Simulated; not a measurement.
# Ca: substituted relatives

What happens to the structure of Ca under Ca → Ba; Ca → Fe? Each swap replaces an element on all its sites; cell and atoms are relaxed again.

Method: DFT PBE, scalar-relativistic, plane waves, PAW.

3 further runs of the same task are left out: 1 for a known fault of the program, 2 set aside as unsound or not needed.

### Step 1. The system as given

The structure is hexagonal, space group P6_3/mmc (No. 194). The conventional cell has a = 3.902 Å, b = 3.902 Å, c = 12.809 Å, α = 90.00°, β = 90.00°, γ = 120.00°. Ca (site symmetry -3m) has 12 Ca at 3.90 to 3.92 Å as nearest neighbours. Ca (site symmetry -6m2) is surrounded by 12 Ca at 3.90 to 3.92 Å.

As a file:

```cif
data_structure
_symmetry_space_group_name_H-M 'P6_3/mmc'
_symmetry_Int_Tables_number 194
_cell_length_a 3.9022
_cell_length_b 3.9022
_cell_length_c 12.8086
_cell_angle_alpha 90.000
_cell_angle_beta 90.000
_cell_angle_gamma 120.000
_cell_volume 168.91
loop_
_atom_site_label
_atom_site_type_symbol
_atom_site_symmetry_multiplicity
_atom_site_Wyckoff_symbol
_atom_site_fract_x
_atom_site_fract_y
_atom_site_fract_z
_atom_site_occupancy
Ca1 Ca 2 a 0.00000 0.00000 0.00000 1
Ca2 Ca 2 c 0.33333 0.66667 0.25000 1
```

It goes back to an entry of the Materials Project, which need not be the stable form.

This cell was relaxed beforehand with the same method: volume 42.23 Å³/atom, gap on the mesh none (metal).

### Step 2. Swap Ca → Ba

Ba starts from the relaxed positions of Ca, with all lengths scaled by 1.152, a guess from tabulated radii.

### Step 3. Probe: one point at the start (Ba)

Input file input.yaml:

```yaml
crystal:
  lattice:
    - [4.4969949539, 0.0, 0.0]
    - [-2.2484974769, 3.8945118708, 0.0]
    - [0.0, 0.0, 14.7608840303]
  atoms:
    - { symbol: Ba, position: [0.0, 0.0, 0.0] }
    - { symbol: Ba, position: [0.3333333333, 0.6666666667, 0.25] }
    - { symbol: Ba, position: [0.0, 0.0, 0.5] }
    - { symbol: Ba, position: [0.6666666667, 0.3333333333, 0.75] }
basis:
  ecutwfc: 420
kpoints:
  mp_grid: { grid: [6, 6, 2] }
hamiltonian:
  xc: pbe
scf:
  occupations: { method: gaussian, width: 0.1 }
output:
  forces: true
  stress: true
  eigenvalues: true
```

Run with:

```bash
dft run input.yaml --threads 1 --pin off --max-ram 2560MiB --backend cpu --events-out ev --progress --plain --runs-dir out
```

The program printed (excerpt; [...] marks lines left out):

```text
Warning: RAYON_NUM_THREADS=1 ignored (pool sized by the plan → 1); use --threads N
[...]
Pseudopotentials: kind: paw
Pseudopotential: Ba, paw, valence charge 10, recommended cutoff 420 eV (normal), Ba.paw
Functional definition: PBE
[...]
Crystal: 4 atoms, lattice volume = 258.516 Å³
Basis set: ecut = 420 eV, 5023 PW (Γ), exchange–correlation on 64×64×200 points (8 copies of the dense FFT grid, shifted against one another)
Bands: 24, of which v1, the nominal top of the filled ones, is band 20 counted from 1 (19 counted from 0)
Symmetry: 24 space group operations
Space group: P63/mmc (ITA 194), of the structure as read, at distance tolerance 6.4e-5 Å
k-points: 14 of 72
[...]
SCF converged after 6 iterations
Free energy (F): -23798.081435 eV
[...]
E sigma→0 (E₀):  -23798.054932 eV
Entropy (-TS):   -0.053005 eV (-13.251 meV/atom)
Fermi energy:    5.742400 eV
[...]
--- Forces (eV/Å), atoms counted from 1 ---
  atom   1  Ba    -0.00000000     0.00000000     0.00000000
  atom   2  Ba     0.00000000    -0.00000000     0.00000000
  atom   3  Ba    -0.00000000     0.00000000     0.00000000
  atom   4  Ba     0.00000000     0.00000000     0.00000000
[...]
--- Stress (GPa, compression-positive) ---
       -0.078589      -0.000000       0.000000
        0.000000      -0.078589       0.000000
        0.000000       0.000000      -0.167699
  P = ⅓ Tr σ = -0.1083 GPa (-1.083 kbar)
--- Band table (eV; the first three rows and the last of 14) ---
[... band rows left out ...]
[...]
```

Wall time 5.1 s (1 thread of Arm Neoverse V2, shared host); peak memory 0.44 GiB.

Read-out: pressure -0.1 GPa, largest force 0.00 eV/Å, gap on this mesh none (metal). By this gap the next run takes a mesh of 12×12×4.

### Step 4. The relaxation (Ba)

input.yaml, as its differences from that of step 3:

```diff
@@ -13,3 +13,3 @@
 kpoints:
-  mp_grid: { grid: [6, 6, 2] }
+  mp_grid: { grid: [12, 12, 4] }
 hamiltonian:
@@ -22 +22,6 @@
   eigenvalues: true
+relax:
+  adjacent_minimum: "off"
+  f_tol: 0.01
+  max_steps: 60
+  cell: { stress_tol: 0.1 }
```

Run with:

```bash
dft run input.yaml --threads 1 --pin off --max-ram 2560MiB --backend cpu --events-out ev --progress --plain --runs-dir out
```

The program printed (excerpt; [...] marks lines left out):

```text
Warning: RAYON_NUM_THREADS=1 ignored (pool sized by the plan → 1); use --threads N
[...]
Pseudopotentials: kind: paw
Pseudopotential: Ba, paw, valence charge 10, recommended cutoff 420 eV (normal), Ba.paw
Functional definition: PBE
[...]
Crystal: 4 atoms, lattice volume = 258.516 Å³
Basis set: ecut = 420 eV, 5023 PW (Γ), exchange–correlation on 64×64×200 points (8 copies of the dense FFT grid, shifted against one another)
[...]
    - [4.495869172184442, -2.8860251376461565e-11, -7.081072762388984e-37]
    - [-2.2479345860672275, 3.8935369152174713, 9.67292527939067e-37]
    - [-2.324283102963906e-36, 2.324283102963906e-36, 14.73295019051704]
  atoms:
    - { symbol: Ba, position: [-1.1938487503075974e-35, 9.91623829118118e-36, 2.038675686312465e-37] }
    - { symbol: Ba, position: [0.3333333333333334, 0.6666666666666667, 0.25] }
    - { symbol: Ba, position: [-6.863641617668435e-36, -9.014762083481182e-37, 0.5] }
    - { symbol: Ba, position: [0.6666666666666669, 0.33333333333333326, 0.75] }
```

Run time: 55 s. Hardware: 1 thread of Arm Neoverse V2, shared host; peak memory 0.64 GiB.

Relaxation path:

| step | energy from step 1 (eV/cell) | largest force component (eV/Å) | pressure (GPa) | volume (Å³) |
| --- | --- | --- | --- | --- |
| 1 | 0.0000 | 0.0000 | -0.07 | 258.52 |
| 2 | -0.0004 | 0.0000 | -0.05 | 257.90 |
| 3 | -0.0004 | 0.0000 | -0.05 | 257.90 |

Step 1 is the start. Step 3 repeats the geometry before it on a plane-wave basis chosen anew for that cell, so its energy need not be comparable with the rows above.

|  | before | after | change |
| --- | --- | --- | --- |
| a (Å) | 4.497 | 4.496 | 0.0 % |
| b (Å) | 4.497 | 4.496 | 0.0 % |
| c (Å) | 14.761 | 14.733 | -0.2 % |
| volume (Å³/atom) | 64.63 | 64.47 | -0.2 % |
| shortest distance (Å) | 4.497 | 4.496 | 0.0 % |
| space group (0.01 Å) | P6_3/mmc | P6_3/mmc | same |

Forces and stress were held to the start's 24 operations: a distortion of lower symmetry was not tested.

### Step 5. Changed: occupations.method tetrahedron, n_extra_bands 16, width left out

Input file input.yaml:

```yaml
crystal:
  lattice:
    - [4.4958691722, 0.0, 0.0]
    - [-2.2479345861, 3.8935369152, 0.0]
    - [0.0, 0.0, 14.7329501905]
  atoms:
    - { symbol: Ba, position: [0.0, 0.0, 0.0] }
    - { symbol: Ba, position: [0.3333333333, 0.6666666667, 0.25] }
    - { symbol: Ba, position: [0.0, 0.0, 0.5] }
    - { symbol: Ba, position: [0.6666666667, 0.3333333333, 0.75] }
basis:
  ecutwfc: 420
kpoints:
  mp_grid: { grid: [12, 12, 4] }
hamiltonian:
  xc: pbe
scf:
  occupations: { method: tetrahedron }
  n_extra_bands: 16
output:
  forces: true
  eigenvalues: true
  stress: true
```

Run with:

```bash
dft run input.yaml --threads 1 --pin off --max-ram 2560MiB --backend cpu --events-out ev --progress --plain --runs-dir out
```

The program printed (excerpt; [...] marks lines left out):

```text
Warning: output.forces, output.stress, relax.cell or npt_langevin: where a Kohn–Sham band that disperses or a degenerate level is filled in part under the method tetrahedron, the forces or the stress that this run publishes need not agree with its energy (scf.occupations.method in the [...]
Warning: RAYON_NUM_THREADS=1 ignored (pool sized by the plan → 1); use --threads N
scf.n_extra_bands = 16 over 20 filled bands (N_el = 40.0): the run solves 36 bands
[...]
Pseudopotentials: kind: paw
Pseudopotential: Ba, paw, valence charge 10, recommended cutoff 420 eV (normal), Ba.paw
Functional definition: PBE
[...]
Free energy (F): -23798.089206 eV
[...]
E sigma→0 (E₀):  -23798.089206 eV
Entropy (-TS):   -0.000150 eV (-0.038 meV/atom)
Fermi energy:    5.727390 eV
[...]
--- Forces (eV/Å), atoms counted from 1 ---
  atom   1  Ba    -0.00000000     0.00000000     0.00000000
  atom   2  Ba     0.00000000     0.00000000     0.00000000
  atom   3  Ba    -0.00000000    -0.00000000     0.00000000
  atom   4  Ba     0.00000000    -0.00000000     0.00000000
[...]
--- Stress (GPa, compression-positive) ---
        0.016555       0.000000       0.000000
        0.000000       0.016555       0.000000
       -0.000000       0.000000      -0.134933
  P = ⅓ Tr σ = -0.0339 GPa (-0.339 kbar)
--- Band table (eV; the first three rows and the last of 57) ---
[...]
```

Wall time 18 s (1 thread of Arm Neoverse V2, shared host); peak memory 0.66 GiB.

```tsv
run	ending	energy change	pressure (GPa)	gap (eV)	force (eV/Å)	cycles	time
step 4	converged	0	-0.1	0.00	0.00	-	55 s
variant	converged	+0.4 meV/atom (σ→0)	0.0	0.00	0.00	6	18 s
```

Changing the smearing and band count leaves the energy as it was (+0.4 meV/atom).

### Step 6. The substitution Ca → Fe

Fe starts from the relaxed positions of Ca, with all lengths scaled by 0.821, a guess from tabulated radii. Atoms that may carry a moment start with parallel spins.

### Step 7. A first look at the start (Fe)

Input file input.yaml:

```yaml
crystal:
  lattice:
    - [3.2023819468, 0.0, 0.0]
    - [-1.6011909734, 2.7733441186, 0.0]
    - [0.0, 0.0, 10.5114613253]
  atoms:
    - { symbol: Fe, position: [0.0, 0.0, 0.0], spin: 4.0 }
    - { symbol: Fe, position: [0.3333333333, 0.6666666667, 0.25], spin: 4.0 }
    - { symbol: Fe, position: [0.0, 0.0, 0.5], spin: 4.0 }
    - { symbol: Fe, position: [0.6666666667, 0.3333333333, 0.75], spin: 4.0 }
basis:
  ecutwfc: 420
kpoints:
  mp_grid: { grid: [6, 6, 2] }
hamiltonian:
  xc: pbe
scf:
  occupations: { method: gaussian, width: 0.1 }
  lower_state_search: "off"
output:
  forces: true
  stress: true
  eigenvalues: true
  populations: true
magnetization:
  spin_polarized: true
```

Run with:

```bash
dft run input.yaml --threads 1 --pin off --max-ram 2560MiB --backend cpu --events-out ev --progress --plain --runs-dir out
```

The program printed:

```text
Warning: RAYON_NUM_THREADS=1 ignored (pool sized by the plan → 1); use --threads N
Engine: dft, aarch64-unknown-linux-gnu
Pseudopotentials: kind: paw
Pseudopotential: Fe, paw, valence charge 16, recommended cutoff 420 eV (normal), Fe.paw
Functional definition: PBE
  parameter kappa = 0.804
  parameter beta = 0.06672455060314922
  exchange = pbe_x(kappa = kappa, mu = beta*pi^2/3)
  correlation = pbe_c(beta = beta)
Crystal: 4 atoms, lattice volume = 93.356 Å³
Basis set: ecut = 420 eV, 1847 PW (Γ), exchange–correlation on 48×48×144 points (8 copies of the dense FFT grid, shifted against one another)
Bands: 48, of which v1, the nominal top of the filled ones, is band 32 counted from 1 (31 counted from 0)
Symmetry: 24 space group operations
Space group: P63/mmc (ITA 194), of the structure as read, at distance tolerance 4.5e-5 Å
Magnetic group: BNS 194.263 (UNI 1493), of the structure as read, at distance tolerance 4.5e-5 Å
k-points: 14 of 72
Non-local potential: Fe, projectors of the file, l = 0: 3, l = 1: 2, l = 2: 3, l = 3: 1
PAW form: soft (Blöchl's): semilocal exchange-correlation on the pseudo side does not see the compensation charge
PAW one-centre angular grid: Fe, 590 points (default); XC on 64 Gauss nodes
Initial density: superposition of atomic densities (chi_scale 0.1, normalization cell)
Starting moments: Σ|m| = 16 μB on 4 of 4 sites
Initial wavefunctions: pseudopotential atomic-orbital guess
Functional: x = pbe(κ = 0.804, μ = 0.2195149727645171), c = pbe(β = 0.06672455060314922)
iter 1 solved again at ethr=1.32e-3 eV; its pass at ethr=3.10e-3 eV (dr2=8.44e-1 eV) is discarded
SCF iter   1: F=—  HF=-17914.618488 eV  |F-HF|=—  |Δ(HF+E_count)|=         —  Δρ=4.52e-2 (↑1.92e-2 ↓4.52e-2)  dr2=8.42e-1  dr2_m=7.56e-1  M=13.148 μB ∫|m|=13.438 μB  β_m=0.30  ethr=1.32e-3  ⟨swp⟩=1.3  Hψ=6203  notcnv=0
Mixer restart at iter 1: flushing history
preconditioner: auto → Kerker (q_TF=auto, 2.562 Å⁻¹)  [metal: Δε(μ)=0.010 eV  Ē_g=6.516 eV  σ=0.100 eV  W_gap=0.06  n_scr=38 (ndim 8)  ℏωp=21.7 eV  f_vac=0.000  D(μ)=12.70/eV (n_scr^D=214)]
spin=Collinear: Kerker preconditioning applied to the charge; magnetization (m = ρ↑ − ρ↓) channel mixes plain (no charge-response kernel on spin).
spin-set hold released at iteration 1 (the charge has settled, or the pull on large starting moments outlasts its swing): the magnetisation degrees of freedom join the quasi-Newton model from the next iteration; the mixer history was flushed
SCF iter   2: F=—  HF=-17914.629837 eV  |F-HF|=—  |Δ(HF+E_count)|=   1.13e-2  Δρ=1.84e-2 (↑1.84e-2 ↓1.75e-2)  dr2=1.04e-1  dr2_m=2.27e-1  M=13.464 μB ∫|m|=13.803 μB  β_m=0.37  ethr=1.32e-3  ⟨swp⟩=2.1  Hψ=2203  notcnv=0
SCF iter   3: F=—  HF=-17914.781619 eV  |F-HF|=—  |Δ(HF+E_count)|=   1.52e-1  Δρ=2.91e-2 (↑1.37e-2 ↓2.91e-2)  dr2=9.66e-1  dr2_m=2.77e-1  M=13.021 μB ∫|m|=13.574 μB  β_m=0.48  ethr=1.62e-4  ⟨swp⟩=2.3  Hψ=2084  notcnv=0  defer=83  recentre
SCF iter   4: F=—  HF=-17914.871524 eV  |F-HF|=—  |Δ(HF+E_count)|=   8.99e-2  Δρ=3.28e-2 (↑9.58e-3 ↓3.28e-2)  dr2=1.34e0  dr2_m=2.68e-1  M=12.778 μB ∫|m|=13.489 μB  β_m=0.18  ethr=1.62e-4  ⟨swp⟩=2.0  Hψ=1999  notcnv=0  defer=101
SCF iter   5: F=—  HF=-17914.892873 eV  |F-HF|=—  |Δ(HF+E_count)|=   2.13e-2  Δρ=6.81e-3 (↑6.74e-3 ↓6.81e-3)  dr2=8.17e-3  dr2_m=3.32e-2  M=12.692 μB ∫|m|=13.530 μB  β_m=0.48  ethr=1.62e-4  ⟨swp⟩=2.0  Hψ=1984  notcnv=0  defer=111
SCF iter   6: F=—  HF=-17914.933437 eV  |F-HF|=—  |Δ(HF+E_count)|=   4.06e-2  Δρ=3.30e-3 (↑1.46e-3 ↓3.30e-3)  dr2=1.10e-2  dr2_m=3.36e-3  M=12.500 μB ∫|m|=13.532 μB  β_m=0.61  ethr=1.28e-5  ⟨swp⟩=2.0  Hψ=2168  notcnv=0  defer=120
SCF iter   7: F=—  HF=-17914.933716 eV  |F-HF|=—  |Δ(HF+E_count)|=   2.79e-4  Δρ=1.31e-3 (↑3.05e-4 ↓1.31e-3)  dr2=8.94e-4  dr2_m=4.17e-4  M=12.527 μB ∫|m|=13.543 μB  β_m=0.80  ethr=1.28e-5  ⟨swp⟩=1.0  Hψ=1277  notcnv=0  defer=125
SCF iter   8: F=—  HF=-17914.934821 eV  |F-HF|=—  |Δ(HF+E_count)|=   1.10e-3  Δρ=8.30e-4 (↑1.52e-4 ↓8.30e-4)  dr2=9.86e-4  dr2_m=1.20e-4  M=12.510 μB ∫|m|=13.552 μB  β_m=0.90  ethr=1.40e-6  ⟨swp⟩=2.5  Hψ=2002  notcnv=0  defer=125
SCF iter   9: F=—  HF=-17914.934876 eV  |F-HF|=—  |Δ(HF+E_count)|=   5.52e-5  Δρ=6.38e-4 (↑9.89e-5 ↓6.38e-4)  dr2=6.27e-4  dr2_m=6.84e-5  M=12.510 μB ∫|m|=13.548 μB  β_m=0.95  ethr=1.40e-6  ⟨swp⟩=1.1  Hψ=1222  notcnv=0  defer=125
SCF iter  10: F=—  HF=-17914.934890 eV  |F-HF|=—  |Δ(HF+E_count)|=   1.42e-5  Δρ=2.52e-4 (↑4.21e-5 ↓2.52e-4)  dr2=7.43e-5  dr2_m=1.35e-5  M=12.512 μB ∫|m|=13.547 μB  β_m=0.98  ethr=9.79e-7  ⟨swp⟩=1.0  Hψ=1216  notcnv=0  defer=125
SCF iter  11: F=—  HF=-17914.934909 eV  |F-HF|=—  |Δ(HF+E_count)|=   1.85e-5  Δρ=2.24e-4 (↑6.63e-5 ↓2.24e-4)  dr2=8.17e-5  dr2_m=9.66e-6  M=12.513 μB ∫|m|=13.547 μB  β_m=0.98  ethr=1.16e-7  ⟨swp⟩=1.1  Hψ=1248  notcnv=0  defer=125
SCF iter  12: F=—  HF=-17914.934907 eV  |F-HF|=—  |Δ(HF+E_count)|=   1.38e-6  Δρ=1.71e-5 (↑1.71e-5 ↓1.01e-5)  dr2=1.00e-7  dr2_m=1.18e-7  M=12.512 μB ∫|m|=13.547 μB  β_m=0.99  ethr=1.16e-7  ⟨swp⟩=1.0  Hψ=1216  notcnv=0  defer=125
SCF iter  13: F=-17914.934907 eV  HF=-17914.934907 eV  |F-HF|=8.99e-8  |Δ(HF+E_count)|=   8.96e-8  Δρ=8.41e-6 (↑2.76e-6 ↓8.41e-6)  dr2=9.79e-8  dr2_m=1.21e-8  M=12.512 μB ∫|m|=13.547 μB  ethr=1.56e-10  ⟨swp⟩=9.5  Hψ=5674  notcnv=0
SCF 1 converged in 13 iterations: F = -17914.934907 eV  dr2 = 9.79e-8
SCF converged after 13 iterations
Magnetization: 12.5120 μB (38.2560 up, 25.7440 down)
Absolute magnetization: 13.5466 μB (∫|ρ↑−ρ↓|, with the PAW one-centre terms)
Spin contamination: 0.4825 ħ² per cell (⟨S²⟩ above its minimum at these occupations)
Per-site moments (μB) at R_I (Å): [(3.2394694528794155, 1.320982553067035), (3.2476213280406605, 1.320982553067035), (3.2394694528794155, 1.320982553067035), (3.24762132804066, 1.320982553067035)]
Free energy (F): -17914.934907 eV
Harris-Foulkes:  -17914.934907 eV  (|F-HF|=8.99e-8)
Internal energy: -17914.894406 eV  (E = F + TS)
E sigma→0 (E₀):  -17914.914657 eV
Entropy (-TS):   -0.040501 eV (-10.125 meV/atom)
Fermi energy:    7.640710 eV
--- Per-component energies (eV) ---
  E_band       = -1560.849275
  E_kinetic    = 1348.567526
  E_local      = -11566.253233  (includes V_loc(G=0)·N_el)
  E_nonlocal   = 914.406375
  E_hartree    = 4771.881240
  E_xc         = -447.051922
  E_vxc        = -573.856615  (∫ρ·V_xc dr)
  E_paw        = -5485.266844  (= ΣΔE_a)
  E_vpaw       = -1227.445557  (= ΣTr[D̂ρ^β])
  E_aug_tail   = 0.003147  (compensation charges beyond the density's cutoff)
  E_ewald      = -7451.180696
  E_smearing   = -0.040501  (= −TS)
  E_closure    = -0.000000  (closes the sum)
  Σ components = -17914.934907   (vs F -17914.934907, Δ=0.00e0)
--- Forces (eV/Å), atoms counted from 1 ---
  atom   1  Fe     0.00000000     0.00000000    -0.00000000
  atom   2  Fe     0.00000000     0.00000000     0.00000000
  atom   3  Fe     0.00000000     0.00000000     0.00000000
  atom   4  Fe     0.00000000    -0.00000000     0.00000000
  max |Σ_I F_I| component: 4.63e-18 eV/Å
--- Stress (GPa, compression-positive) ---
      -24.173811       0.000000       0.000000
       -0.000000     -24.173811       0.000000
        0.000000       0.000000     -23.101635
  P = ⅓ Tr σ = -23.8164 GPa (-238.164 kbar)
--- Band table (eV; the first three rows and the last of 28) ---
  k-point 0 ↑: bands = ["-81.4586", "-81.4585", "-81.4429", "-81.4428", "-47.5156", "-47.5141", "-47.4988", "-47.4988", "-47.4987", "-47.4987", "-47.4755", "-47.4755", "-47.4753", "-47.4753", "-47.4238", "-47.4224", "1.8185", "3.1244", "3.1365", "4.0375", "4.7378", "4.7378", "4.7697", "4.7697", "4.8535", "4.8793", "4.8793", "4.8976", "4.8976", "4.9036", "4.9290", "4.9662", "4.9662", "5.1144", "5.1144", "5.2280", "5.2280", "5.3707", "5.3707", "7.5133", "8.9661", "15.2934", "15.3005", "21.0861", "21.0861", "21.8692", "21.8692", "22.1692"]
  k-point 1 ↑: bands = ["-81.4585", "-81.4585", "-81.4429", "-81.4429", "-47.5148", "-47.5148", "-47.4988", "-47.4988", "-47.4988", "-47.4988", "-47.4754", "-47.4754", "-47.4754", "-47.4754", "-47.4231", "-47.4231", "2.1717", "2.1717", "3.9287", "3.9287", "4.7663", "4.7663", "4.7663", "4.7663", "4.8568", "4.8568", "4.8568", "4.8568", "4.8679", "4.8679", "5.0458", "5.0458", "5.0458", "5.0458", "5.3129", "5.3129", "5.3129", "5.3129", "5.7764", "5.7764", "11.5247", "11.5247", "19.5882", "19.5882", "21.3541", "21.3541", "21.3541", "21.3541"]
  k-point 2 ↑: bands = ["-81.4582", "-81.4581", "-81.4426", "-81.4425", "-47.5148", "-47.5144", "-47.5034", "-47.5024", "-47.5001", "-47.4999", "-47.4802", "-47.4799", "-47.4767", "-47.4765", "-47.4232", "-47.4222", "2.3778", "3.5828", "3.5959", "4.2690", "4.6339", "4.6645", "4.6954", "4.7106", "4.7955", "4.8510", "4.8697", "4.8863", "4.8913", "4.8982", "5.0188", "5.0288", "5.0409", "5.0424", "5.1271", "5.2345", "5.3887", "5.4327", "5.4583", "8.4650", "9.2370", "15.7537", "15.7772", "16.5255", "17.9032", "17.9253", "18.7599", "20.3056"]
  k-point 13 ↓: bands = ["-77.7889", "-77.7889", "-77.7822", "-77.7822", "-43.9166", "-43.9166", "-43.9124", "-43.9124", "-43.9081", "-43.9081", "-43.9069", "-43.9069", "-43.9027", "-43.9027", "-43.8763", "-43.8763", "6.6833", "6.6833", "6.7200", "6.7200", "6.9138", "6.9138", "7.1207", "7.1207", "7.3659", "7.3659", "7.5055", "7.5055", "8.2035", "8.2035", "8.3568", "8.3568", "8.5234", "8.5234", "8.6635", "8.6635", "10.6627", "10.6627", "10.7763", "10.7763", "10.8889", "10.8889", "12.9178", "12.9178", "13.2028", "13.2028", "13.9186", "13.9186"]
--- Löwdin populations: 4 sites ---
  site symbol       q [e]    m [muB]
     0     Fe     15.7166     3.2558
     1     Fe     15.7173     3.2652
     2     Fe     15.7166     3.2558
     3     Fe     15.7173     3.2652
  spilling = 0.017689 (of n_electrons = 64.000000)
```

Run time: 7.8 s. Hardware: 1 thread of Arm Neoverse V2, shared host; peak memory 0.39 GiB.

Per atom:

```tsv
atom	moment in the atom's sphere (μB)	Löwdin electrons
Fe1	3.24	15.72
Fe2	3.25	15.72
Fe3	3.24	15.72
Fe4	3.25	15.72
```

The Löwdin counts miss 1.13 of the 64 electrons, which the atomic orbitals do not span, so they are no charges.

Read-out: pressure -23.8 GPa, largest force 0.00 eV/Å, gap on this mesh none (metal). Stress or forces are large, so a loose relaxation on a coarse mesh comes first.

(Part 1 of 3 ends here.)
